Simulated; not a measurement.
# AlF3 (singlet): one geometry, many settings at a displaced geometry (v2), part 2 of 2

Gaussian basis; the settings change from run to run. The steps go on from the part before.

## (7) CASSCF(4,9)/6-31G

File in.yaml:

```yaml
crystal:
  periodic: [false, false, false]
  atoms:
    - {symbol: Al, position_ang: [0.058430, 0.021491, -0.008288]}
    - {symbol: F, position_ang: [1.522554, 0.042567, 0.003172]}
    - {symbol: F, position_ang: [-0.855323, 1.401842, -0.007408]}
    - {symbol: F, position_ang: [-0.750214, -1.474931, 0.016006]}
basis:
  gaussian: {orbitals: 6-31G, point_charges: [{charge: 0.50, position_ang: [4.526, -0.574, 0.161]}]}
correlation: {active_space: {window: {electrons: 4, orbitals: 9}, states: [{multiplicity: 1, weights: [1, 1]}]}}
accuracy: high
output: {forces: true}
```

Command:

```
$ dft run in.yaml --threads 1 --pin off --events-out ev --progress --plain --max-ram 2393MiB
```

What it wrote:

```text
Functional definition: HF
  name "HF"
  cite "Fock, Z. Phys. 61, 126 (1930) doi:10.1007/BF01340294"
  parent pbe
  exchange = exact_x
  correlation = 0
795 factors; integrals over basis functions are off by at most 3.7e-9 eV
mean field evaluation 1: about -14699.4108 eV, gradient 4.4e1 eV
mean field evaluation 2: about -14699.4964 eV, gradient 4.4e1 eV
mean field evaluation 4: about -14702.6111 eV, gradient 1.1e0 eV
mean field evaluation 8: about -14702.6507 eV, gradient 9.5e-5 eV
mean field -14702.65067673 eV, -540.3124465553 hartree, gradient 4.7e-8 eV, S^2 0.000000; 0 other end points of the search recorded, 0 dependent functions left out
reference -14702.65067673 eV, -540.3124465553 hartree; 20, 20 occupied and 20, 20 virtual orbitals, 795 factors
state -14703.93300761 eV, -540.3595713460 hartree
state -14695.06129855 eV, -540.0335420515 hartree
the calculation of the forces begins
Total energy: -14699.49715308 eV, -540.1965566987 hartree
Atom 0 at     0.058430     0.021491    -0.008288 Å, force    -9.395243     2.739177    -0.405784 eV/Å
Atom 1 at     1.522554     0.042567     0.003172 Å, force    11.857722     0.204936     0.208957 eV/Å
Atom 2 at    -0.855323     1.401842    -0.007408 Å, force    -0.306261     0.645606     0.079042 eV/Å
Atom 3 at    -0.750214    -1.474931     0.016006 Å, force    -1.999886    -3.646578     0.132549 eV/Å
Dipole moment:    -0.159750    -0.368131     0.024661 e Å
```

Wall time 16 s (1 thread of Arm Neoverse V1, shared host).

From the report: 1,296 determinants; active occupations (of the averaged states) 1.97, 1.48, 0.51, 0.02, 0.02, 0.00, 0.00, 0.00, 0.00.

## (8) BCCD(T)/cc-pVDZ

File in.yaml:

```yaml
crystal:
  periodic: [false, false, false]
  atoms:
    - {symbol: Al, position_ang: [0.058430, 0.021491, -0.008288]}
    - {symbol: F, position_ang: [1.522554, 0.042567, 0.003172]}
    - {symbol: F, position_ang: [-0.855323, 1.401842, -0.007408]}
    - {symbol: F, position_ang: [-0.750214, -1.474931, 0.016006]}
basis:
  gaussian: {orbitals: cc-pVDZ}
magnetization: {spin_polarized: false}
hamiltonian: {xc: {name: r2SCAN}}
correlation: {method: bccd_t, electrons: outside_noble_gas}
output: {forces: true}
```

The command is unchanged.

What it wrote:

```text
Functional definition: r2SCAN
  name "r2SCAN"
  cite "Furness, Kaplan, Ning, Perdew & Sun, J. Phys. Chem. Lett. 11, 8208 (2020) doi:10.1021/acs.jpclett.0c02405"
  cite "Furness, Kaplan, Ning, Perdew & Sun, J. Phys. Chem. Lett. 11, 9248 (2020) doi:10.1021/acs.jpclett.0c03077"
  parent r2scan
  parameter k0 = 0.174
  parameter k1 = 0.065
  parameter a1 = 4.9479
  exchange = r2scan_x(k0 = k0, k1 = k1, a1 = a1)
  correlation = r2scan_c
566 factors; integrals over basis functions are off by at most 3.4e-4 eV
mean field evaluation 1: about -14742.8313 eV, gradient 6.0e1 eV
mean field evaluation 2: about -14742.8314 eV, gradient 6.0e1 eV
mean field evaluation 4: about -14748.2185 eV, gradient 6.0e0 eV
mean field evaluation 8: about -14748.2751 eV, gradient 4.2e-1 eV
mean field -14748.27536642 eV, -541.9891229760 hartree, gradient 8.6e-6 eV, S^2 0.000000; 0 other end points of the search recorded, 0 dependent functions left out
8 core orbitals not correlated: weight in the atoms' cores, before any rotation towards them, 0.999 or more for the frozen orbitals, at most 0.000 for the correlated occupied ones
reference -14705.11609757 eV, -540.4030491001 hartree; 12, 12 occupied and 40, 40 virtual orbitals, 566 factors
second order -17.48977533 eV of doubles, -0.41930753 eV of singles
cycle   1  -16.90723049 eV  change    9.8e-1 eV  update   1.2e-1
cycle   2  -17.28569659 eV  change   -3.8e-1 eV  update   5.1e-2
cycle   3  -17.37858154 eV  change   -9.3e-2 eV  update   7.6e-3
cycle   4  -17.39111234 eV  change   -1.3e-2 eV  update   2.4e-3
cycle   5  -17.38983277 eV  change    1.3e-3 eV  update   5.3e-4
cycle   6  -17.38968943 eV  change    1.4e-4 eV  update   1.8e-4
cycle   7  -17.38978730 eV  change   -9.8e-5 eV  update   5.9e-5
cycle   8  -17.38974792 eV  change    3.9e-5 eV  update   1.8e-5
cycle   9  -17.38973705 eV  change    1.1e-5 eV  update   4.5e-6
perturbative correction -0.28552676 eV, -0.0104929150 hartree
the calculation of the forces begins
mean field evaluation 16: about -14704.8200 eV, gradient 1.9e1 eV
Total energy: -14722.79136139 eV, -541.0526030646 hartree
Atom 0 at     0.058430     0.021491    -0.008288 Å, force   -11.067294    -1.447172    -0.001147 eV/Å
Atom 1 at     1.522554     0.042567     0.003172 Å, force    11.258614     0.257052     0.058225 eV/Å
Atom 2 at    -0.855323     1.401842    -0.007408 Å, force    -0.412257     0.726504    -0.024956 eV/Å
Atom 3 at    -0.750214    -1.474931     0.016006 Å, force     0.220937     0.463616    -0.032123 eV/Å
Dipole moment:     0.138792     0.057450    -0.020678 e Å
```

Wall time 12 s (1 thread of Arm Neoverse V1, shared host).

From the report: correlation -17.6753 eV; largest double amplitude 0.03.

## (9) BCCD on RHF/cc-pVDZ

Edit in.yaml of step 8 so:

```diff
@@ -10,4 +10,3 @@
 magnetization: {spin_polarized: false}
-hamiltonian: {xc: {name: r2SCAN}}
-correlation: {method: bccd_t, electrons: outside_noble_gas}
+correlation: {method: bccd, electrons: outside_noble_gas, diis_vectors: 12}
 output: {forces: true}
```

Launched as before.

What it wrote:

```text
Functional definition: HF
  name "HF"
  cite "Fock, Z. Phys. 61, 126 (1930) doi:10.1007/BF01340294"
  parent pbe
  exchange = exact_x
  correlation = 0
566 factors; integrals over basis functions are off by at most 3.4e-4 eV
mean field evaluation 1: about -14702.3219 eV, gradient 4.4e1 eV
mean field evaluation 2: about -14702.4357 eV, gradient 4.5e1 eV
mean field evaluation 4: about -14705.6344 eV, gradient 1.4e0 eV
mean field evaluation 8: about -14705.6841 eV, gradient 2.0e-1 eV
mean field evaluation 16: about -14702.3214 eV, gradient 4.4e1 eV
mean field -14705.68423812 eV, -540.4239278802 hartree, gradient 1.8e-6 eV, S^2 0.000000; 0 other end points of the search recorded, 0 dependent functions left out
8 core orbitals not correlated: weight in the atoms' cores, before any rotation towards them, 0.999 or more for the frozen orbitals, at most 0.000 for the correlated occupied ones
reference -14705.68423812 eV, -540.4239278802 hartree; 12, 12 occupied and 40, 40 virtual orbitals, 566 factors
second order -16.84530983 eV of doubles, -0.00000000 eV of singles
cycle   1  -16.52390852 eV  change    3.2e-1 eV  update   9.4e-2
cycle   2  -16.82106373 eV  change   -3.0e-1 eV  update   3.0e-2
cycle   3  -16.90119979 eV  change   -8.0e-2 eV  update   1.4e-2
cycle   4  -16.89111146 eV  change    1.0e-2 eV  update   3.1e-3
cycle   5  -16.88660930 eV  change    4.5e-3 eV  update   8.4e-4
cycle   6  -16.88637229 eV  change    2.4e-4 eV  update   2.8e-4
cycle   7  -16.88647845 eV  change   -1.1e-4 eV  update   9.4e-5
cycle   8  -16.88639638 eV  change    8.2e-5 eV  update   2.1e-5
cycle   9  -16.88638491 eV  change    1.1e-5 eV  update   7.1e-6
the calculation of the forces begins
Total energy: -14722.57062303 eV, -541.0444910796 hartree
Atom 0 at     0.058430     0.021491    -0.008288 Å, force   -11.074752    -1.450834     0.002433 eV/Å
Atom 1 at     1.522554     0.042567     0.003172 Å, force    11.149448     0.255716     0.056982 eV/Å
Atom 2 at    -0.855323     1.401842    -0.007408 Å, force    -0.349299     0.628568    -0.025328 eV/Å
Atom 3 at    -0.750214    -1.474931     0.016006 Å, force     0.274604     0.566550    -0.034087 eV/Å
Dipole moment:     0.144239     0.059203    -0.021275 e Å
```

Run time: 3.9 s. Hardware: 1 thread of Arm Neoverse V1, shared host.

From the report: correlation -16.8864 eV; largest double amplitude 0.03.

## (10) BCCD on RHF/def2-SVP

Edit in.yaml of step 9 so:

```diff
@@ -8,5 +8,6 @@
 basis:
-  gaussian: {orbitals: cc-pVDZ}
+  gaussian: {orbitals: def2-SVP}
 magnetization: {spin_polarized: false}
-correlation: {method: bccd, electrons: outside_noble_gas, diis_vectors: 12}
+correlation: {method: bccd, electrons: outside_noble_gas}
+accuracy: high
 output: {forces: true}
```

Same command.

What it wrote:

```text
Functional definition: HF
  name "HF"
  cite "Fock, Z. Phys. 61, 126 (1930) doi:10.1007/BF01340294"
  parent pbe
  exchange = exact_x
  correlation = 0
1128 factors; integrals over basis functions are off by at most 3.7e-9 eV
mean field evaluation 1: about -14693.9783 eV, gradient 4.4e1 eV
mean field evaluation 2: about -14694.0208 eV, gradient 4.4e1 eV
mean field evaluation 4: about -14697.1575 eV, gradient 1.4e0 eV
mean field evaluation 8: about -14697.1788 eV, gradient 1.1e-4 eV
mean field evaluation 16: about -14693.9778 eV, gradient 4.4e1 eV
mean field -14697.17878853 eV, -540.1113583727 hartree, gradient 1.5e-8 eV, S^2 0.000000; 0 other end points of the search recorded, 0 dependent functions left out
8 core orbitals not correlated: weight in the atoms' cores, before any rotation towards them, 0.999 or more for the frozen orbitals, at most 0.000 for the correlated occupied ones
reference -14697.17878853 eV, -540.1113583727 hartree; 12, 12 occupied and 40, 40 virtual orbitals, 1128 factors
second order -16.69754231 eV of doubles, -0.00000000 eV of singles
cycle   1  -16.45400856 eV  change    2.4e-1 eV  update   8.9e-2
cycle   2  -16.73272037 eV  change   -2.8e-1 eV  update   2.9e-2
cycle   3  -16.81058877 eV  change   -7.8e-2 eV  update   1.3e-2
cycle   4  -16.80103628 eV  change    9.6e-3 eV  update   2.7e-3
cycle   5  -16.79692712 eV  change    4.1e-3 eV  update   8.0e-4
cycle   6  -16.79666806 eV  change    2.6e-4 eV  update   2.5e-4
cycle   7  -16.79667223 eV  change   -4.2e-6 eV  update   8.6e-5
cycle   8  -16.79659343 eV  change    7.9e-5 eV  update   1.9e-5
cycle   9  -16.79658888 eV  change    4.6e-6 eV  update   6.0e-6
cycle  10  -16.79659593 eV  change   -7.1e-6 eV  update   2.2e-6
cycle  11  -16.79659469 eV  change    1.2e-6 eV  update   6.3e-7
cycle  12  -16.79659543 eV  change   -7.4e-7 eV  update   1.9e-7
cycle  13  -16.79659568 eV  change   -2.6e-7 eV  update   6.3e-8
cycle  14  -16.79659564 eV  change    4.4e-8 eV  update   2.9e-8
cycle  15  -16.79659556 eV  change    7.4e-8 eV  update   9.3e-8
cycle  16  -16.79659557 eV  change   -4.9e-9 eV  update   2.2e-8
cycle  17  -16.79659557 eV  change    4.4e-9 eV  update   6.1e-9
cycle  18  -16.79659556 eV  change   4.9e-10 eV  update   2.3e-9
the calculation of the forces begins
Total energy: -14713.97538409 eV, -540.7286218746 hartree
Atom 0 at     0.058430     0.021491    -0.008288 Å, force   -10.975728    -1.410147     0.029485 eV/Å
Atom 1 at     1.522554     0.042567     0.003172 Å, force    10.071059     0.239350     0.046662 eV/Å
Atom 2 at    -0.855323     1.401842    -0.007408 Å, force     0.198777    -0.253515    -0.027048 eV/Å
Atom 3 at    -0.750214    -1.474931     0.016006 Å, force     0.705892     1.424311    -0.049100 eV/Å
Dipole moment:     0.174331     0.065292    -0.021931 e Å
```

Run time: 14 s. Hardware: 1 thread of Arm Neoverse V1, shared host; peak memory 0.34 GiB.

From the report: correlation -16.7966 eV; largest double amplitude 0.03.

## (11) All runs side by side

Where basis and cores are those of an earlier RCCSDT(Q)/cc-pVDZ run (-14722.8983 eV), and the state is the same kind, the miss against it is given.

```tsv
level	correlated	functions	energy (eV)	from RCCSDT(Q) (meV)	time
CCSD(T)/cc-pVDZ (on B3LYP orbitals)	outside noble gas	60	-14722.7871	111.2	8.5 s
CISD/cc-pVDZ	valence	60	-14720.9180		15 s
CCSD on RHF/6-31G*	outside noble gas	64	-14721.2676		1.2 s
BCCD(T)/STO-3G (on PBE orbitals)	all	24	-14512.3016		1.5 s
BCCD(T)/6-31G (on r2SCAN orbitals)	valence	40	-14713.4330		4.2 s
CASSCF(4,9)/6-31G (mean of several states, beside a point charge)		40	-14699.4972		16 s
BCCD(T)/cc-pVDZ (on r2SCAN orbitals)	outside noble gas	60	-14722.7914	106.9	12 s
BCCD on RHF/cc-pVDZ	outside noble gas	60	-14722.5706	327.6	3.9 s
BCCD on RHF/def2-SVP	outside noble gas	60	-14713.9754		14 s
```

## (12) What came out

The summary covers parts 1 to 2.

| quantity | value |
| --- | --- |
| runs | 9 |
| quickest | CCSD on RHF/6-31G*, 1.2 s |
| slowest | CASSCF(4,9)/6-31G (mean of several states, beside a point charge), 16 s |

In words: Total energies in different bases, with other cores or another treatment of relativity can't be set against each other. CASSCF(4,9)/6-31G (mean of several states, beside a point charge) took 13 times as long as CCSD on RHF/6-31G*; the jobs differ in more than the method. Among the correlated runs with a miss given, it spans +107 to +328 meV. Cores frozen from Kohn-Sham orbitals shift the total energy.
